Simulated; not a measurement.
# SnSe: normal modes and further scans

The task, for SnSe: compute the harmonic modes and trace the energy along mode 1.

Method: DFT r2SCAN, scalar-relativistic, plane waves, PAW.

## 1. The starting structure

It takes space group P4/nmm (No. 129, tetragonal). Conventional cell: a = 4.285 Å, b = 4.285 Å, c = 10.991 Å, α = 90.00°, β = 90.00°, γ = 90.00°. Sn (site symmetry 4mm) has 5 Se at 2.68 to 3.03 Å in its first shell of neighbours. Se (site symmetry 4mm) has 5 Sn at 2.68 to 3.03 Å in its first shell of neighbours.

Coordinates:

```
Sn Se
1.0
     4.28533    0.00000    0.00000
     0.00000    4.28533    0.00000
     0.00000    0.00000   10.99069
Sn Se
2 2
Direct
  0.50000 0.00000 0.37223
  0.00000 0.50000 0.62777
  0.50000 0.00000 0.61604
  0.00000 0.50000 0.38396
```

It goes back to an entry of the Materials Project, which need not be the stable form.

The cell is taken as given, not relaxed at this level.

## 2. Zero of energy

The reference gives a free energy of -23035.0007 eV, pressure 0.00 GPa, largest force 0.014 eV/Å and gap on the mesh 1.78 eV. It was computed beforehand with the settings of the runs below.

## 3. Harmonic modes of this cell

Input file input.yaml:

```yaml
crystal:
  lattice:
    - [4.2853274191, 0.0, 0.0]
    - [0.0, 4.2853274191, 0.0]
    - [0.0, 0.0, 10.99069213]
  atoms:
    - { symbol: Sn, position: [0.5, 0.0, 0.37222911] }
    - { symbol: Sn, position: [0.0, 0.5, 0.62777089] }
    - { symbol: Se, position: [0.5, 0.0, 0.61603949] }
    - { symbol: Se, position: [0.0, 0.5, 0.38396051] }
basis:
  ecutwfc: 500
kpoints:
  mp_grid: { grid: [6, 6, 4] }
hamiltonian:
  xc: r2scan
scf:
  occupations: { method: gaussian, width: 0.05 }
output:
  eigenvalues: true
phonons:
  method: fd
  supercell: [1, 1, 1]
  amplitude: 0.02
  eigenvectors: true
  dielectric: false
```

On the command line:

```
dft run input.yaml --threads 2 --pin off --max-ram 5120MiB --backend cpu --events-out ev --progress --plain --runs-dir out
```

The log of the run, cut to the lines that bear on the results:

```text
Warning: RAYON_NUM_THREADS=2 ignored (pool sized by the plan → 2); use --threads N
[...]
Pseudopotentials: kind: paw
Pseudopotential: Sn, paw, valence charge 14, recommended cutoff 500 eV (meta_gga), Sn.paw
Pseudopotential: Se, paw, valence charge 16, recommended cutoff 500 eV (meta_gga), Se.paw
Functional definition: r2SCAN
[...]
Crystal: 4 atoms, lattice volume = 201.833 Å³
Basis set: ecut = 500 eV, 5113 PW (Γ), exchange–correlation on 160×160×405 points (125 copies of the dense FFT grid, shifted against one another)
Bands: 36, of which v1, the nominal top of the filled ones, is band 30 counted from 1 (29 counted from 0)
Symmetry: 16 space group operations
k-points: 30 of 144
[...]
SCF iter   1: F=—  HF=-23034.983224 eV  |F-HF|=—  |Δ(HF+E_count)|=         —  Δρ=3.82e-3  dr2=4.01e-2  dr2_τ=7.68e-3  ethr=1.77e-3  ⟨swp⟩=7.0  Hψ=4506  notcnv=0
[...]
Symmetry: 2 space group operations
[...]
SCF iter   7: F=-23035.000336 eV  HF=-23035.000336 eV  |F-HF|=7.28e-12  |Δ(HF+E_count)|=  1.93e-10  Δρ=1.22e-7  dr2=3.45e-11  dr2_τ=8.74e-13  ethr=1.00e-12  ⟨swp⟩=5.0  Hψ=5728  notcnv=0
[...]
SCF converged after 2 iterations
Free energy (F): -23035.000801 eV
[...]
E sigma→0 (E₀):  -23035.000801 eV
Fermi energy:    3.229308 eV
[...]
--- Forces (eV/Å), atoms counted from 1 ---
  atom   1  Sn     0.00000000     0.00000000    -0.00333493
  atom   2  Sn     0.00000000     0.00000000     0.00333493
  atom   3  Se     0.00000000     0.00000000    -0.01377009
  atom   4  Se     0.00000000     0.00000000     0.01377009
[...]
--- Band table (eV; the first three rows and the last of 30) ---
[...]
--- Phonons: 4 displaced members + reference (amplitude 0.02 Å, Σ member SCF iterations 29) ---
  symmetry images taken by strict's conditions (phonons.symmetry_images: auto; settled by no image being taken that strict refuses)
  ASR residual: 4.786e-4 → 0.000e0 eV/Å²; symmetrization residual: 3.998e-4 eV/Å²
  largest component of a force at the reference: 1.4e-2 eV/Å
  ASR residual per site (eV/Å²): 4.79e-4 4.79e-4 3.36e-4 3.36e-4
  Γ frequencies (cm⁻¹): -61.17 -61.17 0.00 0.00 0.00 21.19 21.19 55.61 95.44 95.44 174.75 202.32
  density of states and harmonic sums: on the 15×15×1 q-mesh, interpolated from the force constants of a 1×1×1 supercell (no non-analytic term)
  largest difference from the sums on the solved wave vectors: F 4.80e-1 eV, S 6.24e-4 and C_V 1.51e-4 eV/K
[...]
```

Wall time 68 s (2 threads of Intel Xeon 6975P-C (Granite Rapids), shared host); peak memory 1.3 GiB.

The modes, lowest first (cm⁻¹, without the LO–TO term): 1: 61i, 2: 61i, 3: 0, 4: 0, 5: 0, 6: 21, 7: 21, 8: 56, 9: 95, 10: 95, 11: 175, 12: 202. Three modes near zero are the rigid translations.

## 4. The scan: freezing in a mode

Mode 1 of the phonon run on this cell, counted from the lowest, is frozen in: each atom moves by x times its row below, so x is the largest displacement.

```
atom      ux      uy     uz
 Sn1  -0.470  -0.470  0.000
 Sn2  -0.470  -0.470  0.000
 Se3   0.707   0.707  0.000
 Se4   0.707   0.707  0.000
```

## 5. Point x = -0.260 Å

Input file input.yaml:

```yaml
crystal:
  lattice:
    - [4.2853274191, 0.0, 0.0]
    - [0.0, 4.2853274191, 0.0]
    - [0.0, 0.0, 10.99069213]
  atoms:
    - { symbol: Sn, position: [0.5285400463, 0.0285400463, 0.37222911] }
    - { symbol: Sn, position: [0.0285400463, 0.5285400463, 0.62777089] }
    - { symbol: Se, position: [0.4570983159, -0.0429016841, 0.61603949] }
    - { symbol: Se, position: [-0.0429016841, 0.4570983159, 0.38396051] }
basis:
  ecutwfc: 500
kpoints:
  mp_grid: { grid: [6, 6, 4] }
hamiltonian:
  xc: r2scan
scf:
  occupations: { method: gaussian, width: 0.05 }
output:
  forces: true
  stress: true
  eigenvalues: true
```

On the command line:

```
dft run input.yaml --threads 2 --pin off --max-ram 5120MiB --backend cpu --events-out ev --progress --plain --runs-dir out
```

The log of the run, cut to the lines that bear on the results:

```text
Warning: RAYON_NUM_THREADS=2 ignored (pool sized by the plan → 2); use --threads N
[...]
[... 4 set-up lines as earlier in the session ...]
[...]
Crystal: 4 atoms, lattice volume = 201.833 Å³
Basis set: ecut = 500 eV, 5113 PW (Γ), exchange–correlation on 128×128×324 points (64 copies of the dense FFT grid, shifted against one another)
Bands: 36, of which v1, the nominal top of the filled ones, is band 30 counted from 1 (29 counted from 0)
Symmetry: 4 space group operations
Space group: Aem2 (ITA 39), of the structure as read, at distance tolerance 5.9e-5 Å
k-points: 39 of 144 (time reversal used)
[...]
SCF iter   1: F=—  HF=-23034.856179 eV  |F-HF|=—  |Δ(HF+E_count)|=         —  Δρ=3.82e-3  dr2=3.46e-2  dr2_τ=9.44e-3  ethr=1.77e-3  ⟨swp⟩=7.6  Hψ=6099  notcnv=0
[...]
SCF iter   7: F=-23034.879230 eV  HF=-23034.879230 eV  |F-HF|=1.38e-8  |Δ(HF+E_count)|=   7.27e-7  Δρ=3.23e-6  dr2=2.72e-8  dr2_τ=1.55e-9  ethr=1.67e-10  ⟨swp⟩=9.9  Hψ=6045  notcnv=0
[...]
SCF converged after 7 iterations
Free energy (F): -23034.879230 eV
[...]
E sigma→0 (E₀):  -23034.879230 eV
Fermi energy:    3.142388 eV
[...]
--- Forces (eV/Å), atoms counted from 1 ---
  atom   1  Sn    -0.55134471    -0.55134471    -0.16385155
  atom   2  Sn    -0.55134471    -0.55134471     0.16385155
  atom   3  Se     0.55136040     0.55136040    -0.05782080
  atom   4  Se     0.55136040     0.55136040     0.05782080
[...]
--- Stress (GPa, compression-positive) ---
        2.081097       1.668757       0.000000
        1.668757       2.081097       0.000000
        0.000000       0.000000       0.245781
  P = ⅓ Tr σ = 1.4693 GPa (14.693 kbar)
--- Band table (eV; the first three rows and the last of 39) ---
[...]
```

It took 11 s on 2 threads of Intel Xeon 6975P-C (Granite Rapids), shared host; peak memory 0.86 GiB.

## 6. At x = 0.195 Å

Input file input.yaml:

```yaml
crystal:
  lattice:
    - [4.2853274191, 0.0, 0.0]
    - [0.0, 4.2853274191, 0.0]
    - [0.0, 0.0, 10.99069213]
  atoms:
    - { symbol: Sn, position: [0.4785949653, -0.0214050347, 0.37222911] }
    - { symbol: Sn, position: [-0.0214050347, 0.4785949653, 0.62777089] }
    - { symbol: Se, position: [0.5321762631, 0.0321762631, 0.61603949] }
    - { symbol: Se, position: [0.0321762631, 0.5321762631, 0.38396051] }
basis:
  ecutwfc: 500
kpoints:
  mp_grid: { grid: [6, 6, 4] }
hamiltonian:
  xc: r2scan
scf:
  occupations: { method: gaussian, width: 0.05 }
output:
  forces: true
  stress: true
  eigenvalues: true
```

On the command line:

```
dft run input.yaml --threads 2 --pin off --max-ram 5120MiB --backend cpu --events-out ev --progress --plain --runs-dir out
```

The log of the run, cut to the lines that bear on the results:

```text
Warning: RAYON_NUM_THREADS=2 ignored (pool sized by the plan → 2); use --threads N
[...]
[... 4 set-up lines as earlier in the session ...]
[...]
Crystal: 4 atoms, lattice volume = 201.833 Å³
Basis set: ecut = 500 eV, 5113 PW (Γ), exchange–correlation on 128×128×324 points (64 copies of the dense FFT grid, shifted against one another)
Bands: 36, of which v1, the nominal top of the filled ones, is band 30 counted from 1 (29 counted from 0)
[... 2 set-up lines as earlier in the session ...]
k-points: 39 of 144 (time reversal used)
[...]
SCF iter   1: F=—  HF=-23034.967016 eV  |F-HF|=—  |Δ(HF+E_count)|=         —  Δρ=3.83e-3  dr2=3.68e-2  dr2_τ=8.40e-3  ethr=1.77e-3  ⟨swp⟩=7.5  Hψ=6098  notcnv=0
[...]
SCF iter   7: F=-23034.987720 eV  HF=-23034.987720 eV  |F-HF|=2.30e-9  |Δ(HF+E_count)|=   9.49e-7  Δρ=3.51e-6  dr2=3.76e-8  dr2_τ=1.87e-9  ethr=1.67e-10  ⟨swp⟩=10.9  Hψ=6397  notcnv=0
[...]
SCF converged after 7 iterations
Free energy (F): -23034.987720 eV
[...]
E sigma→0 (E₀):  -23034.987720 eV
Fermi energy:    3.162949 eV
[...]
--- Forces (eV/Å), atoms counted from 1 ---
  atom   1  Sn     0.19058628     0.19058628    -0.09316520
  atom   2  Sn     0.19058628     0.19058628     0.09316520
  atom   3  Se    -0.19060719    -0.19060719    -0.03476366
  atom   4  Se    -0.19060719    -0.19060719     0.03476366
[...]
--- Stress (GPa, compression-positive) ---
        1.084530       0.833439       0.000000
        0.833439       1.084530       0.000000
        0.000000       0.000000       0.134975
  P = ⅓ Tr σ = 0.7680 GPa (7.680 kbar)
--- Band table (eV; the first three rows and the last of 39) ---
[...]
```

Run time: 12 s. Hardware: 2 threads of Intel Xeon 6975P-C (Granite Rapids), shared host; peak memory 0.86 GiB.

## 7. x = -0.130 Å

Input file input.yaml:

```yaml
crystal:
  lattice:
    - [4.2853274191, 0.0, 0.0]
    - [0.0, 4.2853274191, 0.0]
    - [0.0, 0.0, 10.99069213]
  atoms:
    - { symbol: Sn, position: [0.5142700231, 0.0142700231, 0.37222911] }
    - { symbol: Sn, position: [0.0142700231, 0.5142700231, 0.62777089] }
    - { symbol: Se, position: [0.478549158, -0.021450842, 0.61603949] }
    - { symbol: Se, position: [-0.021450842, 0.478549158, 0.38396051] }
basis:
  ecutwfc: 500
kpoints:
  mp_grid: { grid: [6, 6, 4] }
hamiltonian:
  xc: r2scan
scf:
  occupations: { method: gaussian, width: 0.05 }
output:
  forces: true
  stress: true
  eigenvalues: true
```

On the command line:

```
dft run input.yaml --threads 2 --pin off --max-ram 5120MiB --backend cpu --events-out ev --progress --plain --runs-dir out
```

The log of the run, cut to the lines that bear on the results:

```text
Warning: RAYON_NUM_THREADS=2 ignored (pool sized by the plan → 2); use --threads N
[...]
[... 4 set-up lines as earlier in the session ...]
[...]
Crystal: 4 atoms, lattice volume = 201.833 Å³
Basis set: ecut = 500 eV, 5113 PW (Γ), exchange–correlation on 128×128×324 points (64 copies of the dense FFT grid, shifted against one another)
Bands: 36, of which v1, the nominal top of the filled ones, is band 30 counted from 1 (29 counted from 0)
[... 2 set-up lines as earlier in the session ...]
k-points: 39 of 144 (time reversal used)
[...]
SCF iter   1: F=—  HF=-23034.995169 eV  |F-HF|=—  |Δ(HF+E_count)|=         —  Δρ=3.83e-3  dr2=3.84e-2  dr2_τ=7.91e-3  ethr=1.77e-3  ⟨swp⟩=7.5  Hψ=6029  notcnv=0  defer=1
[...]
SCF iter   7: F=-23035.014198 eV  HF=-23035.014198 eV  |F-HF|=8.82e-9  |Δ(HF+E_count)|=   1.17e-6  Δρ=3.71e-6  dr2=4.37e-8  dr2_τ=1.83e-9  ethr=1.67e-10  ⟨swp⟩=10.8  Hψ=6462  notcnv=0
[...]
SCF converged after 7 iterations
Free energy (F): -23035.014198 eV
[...]
E sigma→0 (E₀):  -23035.014198 eV
Fermi energy:    3.198582 eV
[...]
--- Forces (eV/Å), atoms counted from 1 ---
  atom   1  Sn    -0.00883336    -0.00883336    -0.04395296
  atom   2  Sn    -0.00883336    -0.00883336     0.04395296
  atom   3  Se     0.00885364     0.00885364    -0.02109831
  atom   4  Se     0.00885364     0.00885364     0.02109831
[...]
--- Stress (GPa, compression-positive) ---
        0.460771       0.333285       0.000000
        0.333285       0.460771       0.000000
        0.000000       0.000000       0.053017
  P = ⅓ Tr σ = 0.3249 GPa (3.249 kbar)
--- Band table (eV; the first three rows and the last of 39) ---
[...]
```

Run time: 12 s. Hardware: 2 threads of Intel Xeon 6975P-C (Granite Rapids), shared host; peak memory 0.86 GiB.

## 8. Point x = 0.065 Å

Input file input.yaml:

```yaml
crystal:
  lattice:
    - [4.2853274191, 0.0, 0.0]
    - [0.0, 4.2853274191, 0.0]
    - [0.0, 0.0, 10.99069213]
  atoms:
    - { symbol: Sn, position: [0.4928649884, -0.0071350116, 0.37222911] }
    - { symbol: Sn, position: [-0.0071350116, 0.4928649884, 0.62777089] }
    - { symbol: Se, position: [0.510725421, 0.010725421, 0.61603949] }
    - { symbol: Se, position: [0.010725421, 0.510725421, 0.38396051] }
basis:
  ecutwfc: 500
kpoints:
  mp_grid: { grid: [6, 6, 4] }
hamiltonian:
  xc: r2scan
scf:
  occupations: { method: gaussian, width: 0.05 }
output:
  forces: true
  stress: true
  eigenvalues: true
```

On the command line:

```
dft run input.yaml --threads 2 --pin off --max-ram 5120MiB --backend cpu --events-out ev --progress --plain --runs-dir out
```

The log of the run, cut to the lines that bear on the results:

```text
Warning: RAYON_NUM_THREADS=2 ignored (pool sized by the plan → 2); use --threads N
[...]
[... 4 set-up lines as earlier in the session ...]
[...]
Crystal: 4 atoms, lattice volume = 201.833 Å³
Basis set: ecut = 500 eV, 5113 PW (Γ), exchange–correlation on 128×128×324 points (64 copies of the dense FFT grid, shifted against one another)
Bands: 36, of which v1, the nominal top of the filled ones, is band 30 counted from 1 (29 counted from 0)
[... 2 set-up lines as earlier in the session ...]
k-points: 39 of 144 (time reversal used)
[...]
SCF iter   1: F=—  HF=-23034.989243 eV  |F-HF|=—  |Δ(HF+E_count)|=         —  Δρ=3.82e-3  dr2=3.96e-2  dr2_τ=7.72e-3  ethr=1.77e-3  ⟨swp⟩=7.4  Hψ=5959  notcnv=0  defer=1
[...]
SCF iter   7: F=-23035.007214 eV  HF=-23035.007214 eV  |F-HF|=1.08e-8  |Δ(HF+E_count)|=   1.35e-6  Δρ=3.64e-6  dr2=3.92e-8  dr2_τ=1.22e-9  ethr=1.67e-10  ⟨swp⟩=10.8  Hψ=6443  notcnv=0
[...]
SCF converged after 7 iterations
Free energy (F): -23035.007214 eV
[...]
E sigma→0 (E₀):  -23035.007214 eV
Fermi energy:    3.222620 eV
[...]
--- Forces (eV/Å), atoms counted from 1 ---
  atom   1  Sn    -0.03566429    -0.03566429    -0.01369470
  atom   2  Sn    -0.03566429    -0.03566429     0.01369470
  atom   3  Se     0.03564982     0.03564982    -0.01515030
  atom   4  Se     0.03564982     0.03564982     0.01515030
[...]
--- Stress (GPa, compression-positive) ---
        0.122711       0.076826       0.000000
        0.076826       0.122711       0.000000
        0.000000       0.000000      -0.002330
  P = ⅓ Tr σ = 0.0810 GPa (0.810 kbar)
--- Band table (eV; the first three rows and the last of 39) ---
[...]
```

Wall time 12 s (2 threads of Intel Xeon 6975P-C (Granite Rapids), shared host); peak memory 0.85 GiB.

## 9. x = 0.228 Å

Input file input.yaml:

```yaml
crystal:
  lattice:
    - [4.2853274191, 0.0, 0.0]
    - [0.0, 4.2853274191, 0.0]
    - [0.0, 0.0, 10.99069213]
  atoms:
    - { symbol: Sn, position: [0.4750274595, -0.0249725405, 0.37222911] }
    - { symbol: Sn, position: [-0.0249725405, 0.4750274595, 0.62777089] }
    - { symbol: Se, position: [0.5375389736, 0.0375389736, 0.61603949] }
    - { symbol: Se, position: [0.0375389736, 0.5375389736, 0.38396051] }
basis:
  ecutwfc: 500
kpoints:
  mp_grid: { grid: [6, 6, 4] }
hamiltonian:
  xc: r2scan
scf:
  occupations: { method: gaussian, width: 0.05 }
output:
  forces: true
  stress: true
  eigenvalues: true
```

On the command line:

```
dft run input.yaml --threads 2 --pin off --max-ram 5120MiB --backend cpu --events-out ev --progress --plain --runs-dir out
```

The log of the run, cut to the lines that bear on the results:

```text
Warning: RAYON_NUM_THREADS=2 ignored (pool sized by the plan → 2); use --threads N
[...]
[... 4 set-up lines as earlier in the session ...]
[...]
Crystal: 4 atoms, lattice volume = 201.833 Å³
Basis set: ecut = 500 eV, 5113 PW (Γ), exchange–correlation on 128×128×324 points (64 copies of the dense FFT grid, shifted against one another)
Bands: 36, of which v1, the nominal top of the filled ones, is band 30 counted from 1 (29 counted from 0)
[... 2 set-up lines as earlier in the session ...]
k-points: 39 of 144 (time reversal used)
[...]
SCF iter   1: F=—  HF=-23034.925456 eV  |F-HF|=—  |Δ(HF+E_count)|=         —  Δρ=3.83e-3  dr2=3.57e-2  dr2_τ=8.83e-3  ethr=1.77e-3  ⟨swp⟩=7.6  Hψ=6105  notcnv=0
[...]
SCF iter   7: F=-23034.947245 eV  HF=-23034.947245 eV  |F-HF|=1.32e-8  |Δ(HF+E_count)|=   8.29e-7  Δρ=3.37e-6  dr2=3.10e-8  dr2_τ=1.71e-9  ethr=1.67e-10  ⟨swp⟩=11.0  Hψ=6412  notcnv=0
[...]
SCF converged after 7 iterations
Free energy (F): -23034.947245 eV
[...]
E sigma→0 (E₀):  -23034.947245 eV
Fermi energy:    3.141883 eV
[...]
--- Forces (eV/Å), atoms counted from 1 ---
  atom   1  Sn     0.34602840     0.34602840    -0.12546466
  atom   2  Sn     0.34602840     0.34602840     0.12546466
  atom   3  Se    -0.34604522    -0.34604522    -0.04503940
  atom   4  Se    -0.34604522    -0.34604522     0.04503940
[...]
--- Stress (GPa, compression-positive) ---
        1.528953       1.202063       0.000000
        1.202063       1.528953       0.000000
        0.000000       0.000000       0.186134
  P = ⅓ Tr σ = 1.0813 GPa (10.813 kbar)
--- Band table (eV; the first three rows and the last of 39) ---
[...]
```

Wall time 12 s (2 threads of Intel Xeon 6975P-C (Granite Rapids), shared host); peak memory 0.82 GiB.

## 10. x = 0.163 Å

Input file input.yaml:

```yaml
crystal:
  lattice:
    - [4.2853274191, 0.0, 0.0]
    - [0.0, 4.2853274191, 0.0]
    - [0.0, 0.0, 10.99069213]
  atoms:
    - { symbol: Sn, position: [0.4821624711, -0.0178375289, 0.37222911] }
    - { symbol: Sn, position: [-0.0178375289, 0.4821624711, 0.62777089] }
    - { symbol: Se, position: [0.5268135525, 0.0268135525, 0.61603949] }
    - { symbol: Se, position: [0.0268135525, 0.5268135525, 0.38396051] }
basis:
  ecutwfc: 500
kpoints:
  mp_grid: { grid: [6, 6, 4] }
hamiltonian:
  xc: r2scan
scf:
  occupations: { method: gaussian, width: 0.05 }
output:
  forces: true
  stress: true
  eigenvalues: true
```

On the command line:

```
dft run input.yaml --threads 2 --pin off --max-ram 5120MiB --backend cpu --events-out ev --progress --plain --runs-dir out
```

The log of the run, cut to the lines that bear on the results:

```text
[...]
SCF converged after 7 iterations
Free energy (F): -23035.007883 eV
[...]
E sigma→0 (E₀):  -23035.007883 eV
Fermi energy:    3.182002 eV
[...]
--- Forces (eV/Å), atoms counted from 1 ---
  atom   1  Sn     0.07981268     0.07981268    -0.06614507
  atom   2  Sn     0.07981268     0.07981268     0.06614507
  atom   3  Se    -0.07983269    -0.07983269    -0.02683240
  atom   4  Se    -0.07983269    -0.07983269     0.02683240
[...]
--- Stress (GPa, compression-positive) ---
        0.732469       0.547927       0.000000
        0.547927       0.732469       0.000000
        0.000000       0.000000       0.090843
  P = ⅓ Tr σ = 0.5186 GPa (5.186 kbar)
--- Band table (eV; the first three rows and the last of 39) ---
[...]
```

It took 11 s on 2 threads of Intel Xeon 6975P-C (Granite Rapids), shared host; peak memory 0.85 GiB.

[end of part 1 of 2]
